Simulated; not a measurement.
# CH₅FGeO: single points with varied inputs, part 2 of 2

Gaussian basis; the settings change from run to run.

## Step 6: B2GP-PLYP/STO-3G

This run has multiplicity 3, a grid of angular degree 47.

in.yaml reads:

```yaml
crystal:
  periodic: [false, false, false]
  atoms:
    - {symbol: C, position_ang: [-0.669024, 0.976880, -0.584176]}
    - {symbol: Ge, position_ang: [0.088345, -0.643686, 0.121534]}
    - {symbol: O, position_ang: [1.270042, -0.170654, 1.345472]}
    - {symbol: F, position_ang: [0.974361, -1.438602, -1.153827]}
    - {symbol: H, position_ang: [0.138916, 1.624948, -0.924649]}
    - {symbol: H, position_ang: [-1.237932, 1.493478, 0.189691]}
    - {symbol: H, position_ang: [-1.327083, 0.751272, -1.423489]}
    - {symbol: H, position_ang: [-0.865545, -1.725143, 0.656808]}
    - {symbol: H, position_ang: [1.716522, -0.914693, 1.755536]}
basis:
  gaussian: {orbitals: STO-3G, final_grid: {core_spheres: 20, valence_spheres: 16, degree: 47}}
magnetization: {spin_polarized: true, initial_magnetization: 2}
hamiltonian: {xc: {name: B2GP-PLYP}}
output: {forces: true}
```

Started as:

```bash
$ dft run in.yaml --threads 4 --pin off --events-out ev --progress --plain --max-ram 10444MiB
```

The log of the run, shortened:

```text
Functional definition: B2GP-PLYP
  name "B2GP-PLYP"
  cite "Karton, Tarnopolsky, Lamère, Schatz & Martin, J. Phys. Chem. A 112, 12868 (2008) doi:10.1021/jp801805p"
  cite "Becke, Phys. Rev. A 38, 3098 (1988) doi:10.1103/PhysRevA.38.3098"
  cite "Lee, Yang & Parr, Phys. Rev. B 37, 785 (1988) doi:10.1103/PhysRevB.37.785"
[...]
467 factors; integrals over basis functions are off by at most 4.4e-5 eV
[...]
mean field -61637.73000823 eV, -2265.1447982484 hartree, gradient 7.6e-6 eV, S^2 2.002682; 2 other end points of the search recorded, 0 dependent functions left out
12 core orbitals not correlated: weight in the atoms' cores, before any rotation towards them, 1.000 or more for the frozen orbitals, at most 0.000 for the correlated occupied ones
reference -61637.73009667 eV, -2265.1448014988 hartree; 19, 17 occupied and 7, 9 virtual orbitals, 467 factors
second order -4.09084744 eV of doubles, -0.00000000 eV of singles
[...]
Total energy: -61639.20280175 eV, -2265.1989224121 hartree
Atom 0 at    -0.669024     0.976880    -0.584176 Å, force    -0.368722    -1.480258    -0.275272 eV/Å
Atom 1 at     0.088345    -0.643686     0.121534 Å, force    -5.147626    -2.855297    -4.395351 eV/Å
Atom 2 at     1.270042    -0.170654     1.345472 Å, force     2.578814     8.234432     3.022363 eV/Å
Atom 3 at     0.974361    -1.438602    -1.153827 Å, force    -0.659707     0.086457    -0.259647 eV/Å
Atom 4 at     0.138916     1.624948    -0.924649 Å, force    -0.035142     0.220684    -0.127424 eV/Å
Atom 5 at    -1.237932     1.493478     0.189691 Å, force    -0.126737     0.196492    -0.042924 eV/Å
Atom 6 at    -1.327083     0.751272    -1.423489 Å, force    -0.324270     0.554843    -0.348204 eV/Å
Atom 7 at    -0.865545    -1.725143     0.656808 Å, force    -0.108439     0.967060    -1.368837 eV/Å
Atom 8 at     1.716522    -0.914693     1.755536 Å, force     4.191830    -5.924413     3.795296 eV/Å
Dipole moment:     0.204492     0.012487     0.432215 e Å
```

Wall time 4.2 s (4 threads of Arm Neoverse V1, shared host).

Largest force 9.143 eV/Å, dipole 2.30 D, ⟨S²⟩ 2.003.

## Step 7: CAM-B3LYP/def2-SVPD

Set apart from the defaults: coordinates scaled by 0.92, density fitting with def2-universal-jkfit, the search for lower states set to light.

in.yaml reads:

```yaml
crystal:
  periodic: [false, false, false]
  atoms:
    - {symbol: C, position_ang: [-0.615502, 0.898730, -0.537442]}
    - {symbol: Ge, position_ang: [0.081277, -0.592192, 0.111812]}
    - {symbol: O, position_ang: [1.168438, -0.157002, 1.237834]}
    - {symbol: F, position_ang: [0.896412, -1.323513, -1.061521]}
    - {symbol: H, position_ang: [0.127802, 1.494952, -0.850677]}
    - {symbol: H, position_ang: [-1.138898, 1.374000, 0.174515]}
    - {symbol: H, position_ang: [-1.220916, 0.691170, -1.309610]}
    - {symbol: H, position_ang: [-0.796301, -1.587131, 0.604263]}
    - {symbol: H, position_ang: [1.579200, -0.841518, 1.615093]}
basis:
  gaussian: {orbitals: def2-SVPD, fitting: {mean_field: def2-universal-jkfit}}
hamiltonian: {xc: {name: CAM-B3LYP}}
scf: {lower_state_search: light}
```

Same command.

The log of the run, shortened:

```text
Functional definition: CAM-B3LYP
  name "CAM-B3LYP"
  cite "Yanai, Tew & Handy, Chem. Phys. Lett. 393, 51 (2004) doi:10.1016/j.cplett.2004.06.011"
  cite "Iikura, Tsuneda, Yanai & Hirao, J. Chem. Phys. 115, 3540 (2001) doi:10.1063/1.1383587"
  cite "Becke, Phys. Rev. A 38, 3098 (1988) doi:10.1103/PhysRevA.38.3098"
  cite "Lee, Yang & Parr, Phys. Rev. B 37, 785 (1988) doi:10.1103/PhysRevB.37.785"
  cite "Vosko, Wilk & Nusair, Can. J. Phys. 58, 1200 (1980) doi:10.1139/p80-159"
[...]
  # Exact exchange under (alpha + beta erf(omega r))/r, Becke's under what is left of 1/r.
[...]
585 factors; integrals over basis functions are off by at most 2.5e-1 eV
585 factors; integrals over basis functions are off by at most 2.6e-5 eV
[...]
mean field -62390.90501654 eV, -2292.8234692835 hartree, gradient 6.9e-5 eV, S^2 0.000000; 0 other end points of the search recorded, 0 dependent functions left out
reference -62390.90514168 eV, -2292.8234738823 hartree; 30, 30 occupied and 114, 114 virtual orbitals, 585 factors
Total energy: -62390.90514168 eV, -2292.8234738823 hartree
```

It took 1.6 s on 4 threads of Arm Neoverse V1, shared host.

## Step 8: B2PLYP/6-31G*

This run has charge +1, multiplicity 2.

in.yaml reads:

```yaml
crystal:
  periodic: [false, false, false]
  atoms:
    - {symbol: C, position_ang: [-0.669024, 0.976880, -0.584176]}
    - {symbol: Ge, position_ang: [0.088345, -0.643686, 0.121534]}
    - {symbol: O, position_ang: [1.270042, -0.170654, 1.345472]}
    - {symbol: F, position_ang: [0.974361, -1.438602, -1.153827]}
    - {symbol: H, position_ang: [0.138916, 1.624948, -0.924649]}
    - {symbol: H, position_ang: [-1.237932, 1.493478, 0.189691]}
    - {symbol: H, position_ang: [-1.327083, 0.751272, -1.423489]}
    - {symbol: H, position_ang: [-0.865545, -1.725143, 0.656808]}
    - {symbol: H, position_ang: [1.716522, -0.914693, 1.755536]}
basis:
  gaussian: {orbitals: "6-31G*"}
total_charge: 1
magnetization: {spin_polarized: true, initial_magnetization: 1}
hamiltonian: {xc: {name: B2PLYP}}
```

The command is unchanged.

The log of the run, shortened:

```text
Functional definition: B2PLYP
  name "B2PLYP"
  cite "Grimme, J. Chem. Phys. 124, 034108 (2006) doi:10.1063/1.2148954"
  cite "Becke, Phys. Rev. A 38, 3098 (1988) doi:10.1103/PhysRevA.38.3098"
  cite "Lee, Yang & Parr, Phys. Rev. B 37, 785 (1988) doi:10.1103/PhysRevB.37.785"
[...]
862 factors; integrals over basis functions are off by at most 4.7e-4 eV
[...]
mean field -62361.43436272 eV, -2291.7404427315 hartree, gradient 1.1e-6 eV, S^2 0.763292; 6 other end points of the search recorded, 0 dependent functions left out
12 core orbitals not correlated: weight in the atoms' cores, before any rotation towards them, 1.000 or more for the frozen orbitals, at most 0.000 for the correlated occupied ones
reference -62361.43450039 eV, -2291.7404477907 hartree; 18, 17 occupied and 60, 61 virtual orbitals, 862 factors
second order -23.70844329 eV of doubles, -0.00000000 eV of singles
Total energy: -62367.83578007 eV, -2291.9756904802 hartree
```

Wall time 6.5 s (4 threads of Arm Neoverse V1, shared host).

⟨S²⟩ 0.763.

## Step 9: RPBE/STO-3G

Set apart from the defaults: multiplicity 3.

in.yaml: that of step 8 with these lines changed.

```diff
@@ -13,5 +13,5 @@
 basis:
-  gaussian: {orbitals: "6-31G*"}
-total_charge: 1
-magnetization: {spin_polarized: true, initial_magnetization: 1}
-hamiltonian: {xc: {name: B2PLYP}}
+  gaussian: {orbitals: STO-3G}
+magnetization: {spin_polarized: true, initial_magnetization: 2}
+hamiltonian: {xc: {name: RPBE}}
+output: {forces: true}
```

Same command.

The log of the run, shortened:

```text
Functional definition: RPBE
  name "RPBE"
  cite "Hammer, Hansen & Nørskov, Phys. Rev. B 59, 7413 (1999) doi:10.1103/PhysRevB.59.7413"
  cite "Perdew, Burke & Ernzerhof, Phys. Rev. Lett. 77, 3865 (1996) doi:10.1103/PhysRevLett.77.3865"
[...]
467 factors; integrals over basis functions are off by at most 4.4e-5 eV
[...]
mean field -61658.45850722 eV, -2265.9065565360 hartree, gradient 4.0e-6 eV, S^2 2.002887; 8 other end points of the search recorded, 0 dependent functions left out
[...]
reference -61658.45852796 eV, -2265.9065572983 hartree; 31, 29 occupied and 7, 9 virtual orbitals, 467 factors
Total energy: -61658.45852796 eV, -2265.9065572983 hartree
Atom 0 at    -0.669024     0.976880    -0.584176 Å, force    -1.098667    -0.373349    -0.363886 eV/Å
Atom 1 at     0.088345    -0.643686     0.121534 Å, force    -0.899899    -1.128882    -0.680590 eV/Å
Atom 2 at     1.270042    -0.170654     1.345472 Å, force     0.496246     7.023827     2.057627 eV/Å
Atom 3 at     0.974361    -1.438602    -1.153827 Å, force     0.205493    -1.503772    -2.553751 eV/Å
Atom 4 at     0.138916     1.624948    -0.924649 Å, force     0.329347     0.356819    -0.192186 eV/Å
Atom 5 at    -1.237932     1.493478     0.189691 Å, force    -0.348834     0.417525     0.256597 eV/Å
Atom 6 at    -1.327083     0.751272    -1.423489 Å, force    -0.540166     0.351835    -0.629685 eV/Å
Atom 7 at    -0.865545    -1.725143     0.656808 Å, force    -1.409401    -0.130449    -0.679503 eV/Å
Atom 8 at     1.716522    -0.914693     1.755536 Å, force     3.265882    -5.013554     2.785378 eV/Å
Dipole moment:     0.037055    -0.130667     0.128485 e Å
```

It took 2.3 s on 4 threads of Arm Neoverse V1, shared host.

Largest force 7.336 eV/Å, dipole 0.90 D, ⟨S²⟩ 2.003.

## Step 10: rPW86-PBE/STO-3G

Set apart from the defaults: finite nuclei, D4 dispersion, relativity set to none.

in.yaml: that of step 9 with these lines changed.

```diff
@@ -13,5 +13,4 @@
 basis:
-  gaussian: {orbitals: STO-3G}
-magnetization: {spin_polarized: true, initial_magnetization: 2}
-hamiltonian: {xc: {name: RPBE}}
+  gaussian: {orbitals: STO-3G, nuclear_model: gaussian}
+hamiltonian: {xc: {name: rPW86-PBE}, dispersion: d4, pseudopotentials: {relativity: none}}
 output: {forces: true}
```

Launched as before.

The log of the run, shortened:

```text
Functional definition: rPW86-PBE
  name "rPW86-PBE"
  cite "Murray, Lee & Langreth, J. Chem. Theory Comput. 5, 2754 (2009) doi:10.1021/ct900365q"
  cite "Perdew, Burke & Ernzerhof, Phys. Rev. Lett. 77, 3865 (1996) doi:10.1103/PhysRevLett.77.3865"
  parent pbe
[...]
467 factors; integrals over basis functions are off by at most 4.4e-5 eV
[...]
mean field -61698.33329074 eV, -2267.3719278022 hartree, gradient 1.2e-5 eV, S^2 0.000000; 0 other end points of the search recorded, 0 dependent functions left out
[...]
reference -61698.33335658 eV, -2267.3719302219 hartree; 30, 30 occupied and 8, 8 virtual orbitals, 467 factors
Total energy: -61698.49840170 eV, -2267.3779955182 hartree
Atom 0 at    -0.669024     0.976880    -0.584176 Å, force     0.911923    -1.752565     0.977544 eV/Å
Atom 1 at     0.088345    -0.643686     0.121534 Å, force    -0.497648    -0.939644     0.584444 eV/Å
Atom 2 at     1.270042    -0.170654     1.345472 Å, force    -2.123764     3.700194    -2.182118 eV/Å
Atom 3 at     0.974361    -1.438602    -1.153827 Å, force    -0.169955     0.242718     0.350167 eV/Å
Atom 4 at     0.138916     1.624948    -0.924649 Å, force     0.202557     0.488465    -0.235527 eV/Å
Atom 5 at    -1.237932     1.493478     0.189691 Å, force    -0.312336     0.399558     0.190417 eV/Å
Atom 6 at    -1.327083     0.751272    -1.423489 Å, force    -0.337237     0.079565    -0.401136 eV/Å
Atom 7 at    -0.865545    -1.725143     0.656808 Å, force     0.913146     1.210627    -0.619307 eV/Å
Atom 8 at     1.716522    -0.914693     1.755536 Å, force     1.413313    -3.428920     1.335515 eV/Å
Dipole moment:    -0.085212    -0.119703     0.092337 e Å
```

Wall time 1.2 s (4 threads of Arm Neoverse V1, shared host).

Largest force 4.792 eV/Å, dipole 0.83 D.

## Step 11: All runs side by side

| level | charge | multiplicity | geometry | functions | energy (eV) | time |
| --- | --- | --- | --- | --- | --- | --- |
| CAM-B3LYP/6-31G | 1 | 2 | relaxed | 66 | -62381.402 | 5.5 s |
| r2SCANh/cc-pVDZ | 0 | 3 | shaken | 94 | -62390.696 | 21 s |
| wPBEh/6-31G | 0 | 1 | relaxed | 66 | -62378.705 | 4.6 s |
| B2GP-PLYP/STO-3G | -1 | 2 | relaxed, point charge | 38 | -61641.888 | 2.5 s |
| B2GP-PLYP/STO-3G | 0 | 3 | relaxed | 38 | -61639.203 | 4.2 s |
| CAM-B3LYP/def2-SVPD | 0 | 1 | scaled | 144 | -62390.905 | 1.6 s |
| B2PLYP/6-31G* | 1 | 2 | relaxed | 90 | -62367.836 | 6.5 s |
| RPBE/STO-3G | 0 | 3 | relaxed | 38 | -61658.459 | 2.3 s |
| rPW86-PBE/STO-3G | 0 | 1 | relaxed | 38 | -61698.498 | 1.2 s |

## Step 12: Outcome

The summary covers parts 1 to 2.

| quantity | value |
| --- | --- |
| runs | 9 |
| quickest | rPW86-PBE/STO-3G, 1.2 s |
| slowest | r2SCANh/cc-pVDZ, 21 s |
| spread of total energies, same state and geometry | 680.2 eV |
| dipole, same state and geometry | 0.83 to 2.27 D |

**Reading.** Run time spans a factor of 17, from rPW86-PBE/STO-3G to r2SCANh/cc-pVDZ. The jobs differ in tasks and options as well as level. Total energies at one charge and spin differ by 680 eV between levels, so only differences within one level mean anything. At the PBE0-D4/def2-TZVP geometry and in the same state, runs without warnings or point charges leave forces up to 4.79 eV/Å (rPW86-PBE/STO-3G).
